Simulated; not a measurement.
Set up this calculation, as the native input.

```yaml
Task: relaxation of cell and atoms
Functional: RPBE
Potentials_or_basis: built-in PAW
Cutoff: "420 eV (not typed: the program's choice for these potentials)"
k_mesh: 10 × 10 × 8
Occupations: fermi-dirac, width 0.05 eV
Spin: no spin polarisation
```

Crystal: AgB2.

```xyz
3
Lattice="3.0000 0.0000 0.0000 -1.5000 2.5981 0.0000 0.0000 0.0000 3.2400" Properties=species:S:1:pos:R:3 pbc="T T T"
Ag    0.0000    0.0000    0.0000
B     1.5000    0.8660    1.6200
B     0.0000    1.7321    1.6200
```

One way to write it, as run:

input.yaml

```yaml
crystal:
  lattice:
    - [3.0, 0.0, 0.0]
    - [-1.5, 2.5980762114, 0.0]
    - [0.0, 0.0, 3.24]
  atoms:
    - { symbol: Ag, position: [0.0, 0.0, 0.0] }
    - { symbol: B, position: [0.6666666667, 0.3333333333, 0.5] }
    - { symbol: B, position: [0.3333333333, 0.6666666667, 0.5] }
hamiltonian:
  xc: rpbe
  pseudopotentials: { kind: paw }
kpoints:
  mp_grid: { grid: [10, 10, 8] }
scf:
  occupations: { method: fermi_dirac, width: 0.05 }
output:
  forces: true
  stress: true
  eigenvalues: true
relax:
  f_tol: 0.01
  max_steps: 40
  cell: { stress_tol: 0.05 }
```

Potentials or basis: built-in PAW.

Run with:

```console
$ dft run input.yaml --threads 2 --pin off --max-ram 5632MiB --backend cpu --events-out ev --progress --plain --runs-dir out
```

Results of the run:

```yaml
Relaxed_volume: 11.03 Å³/atom
Relaxed_cell: a = 3.038 Å, b = 3.038 Å, c = 4.138 Å, α = 90.00°, β = 90.00°, γ = 120.00°
Space_group_after_relaxing_to_0.05_Å: P6/mmm (No. 191)
Energy_gained_by_relaxing: 502.2 meV/atom
Ionic_steps: 13
Pressure_after_relaxing: 0.0 GPa
Band_gap_on_the_k_mesh: none (metal or under the smearing width)
```

Caveat: the volume moved by over 15 %; the plane-wave basis is chosen anew once the cell has moved, so the energies of steps on either side of that aren't comparable; the PAW data sets come from PBE, with cores solved anew for the run's functional, which leaves a small shift of forces and pressure.

Run time: 16 s on 2 threads of Arm Neoverse V1, with other jobs on the host, peak memory 0.34 GiB.
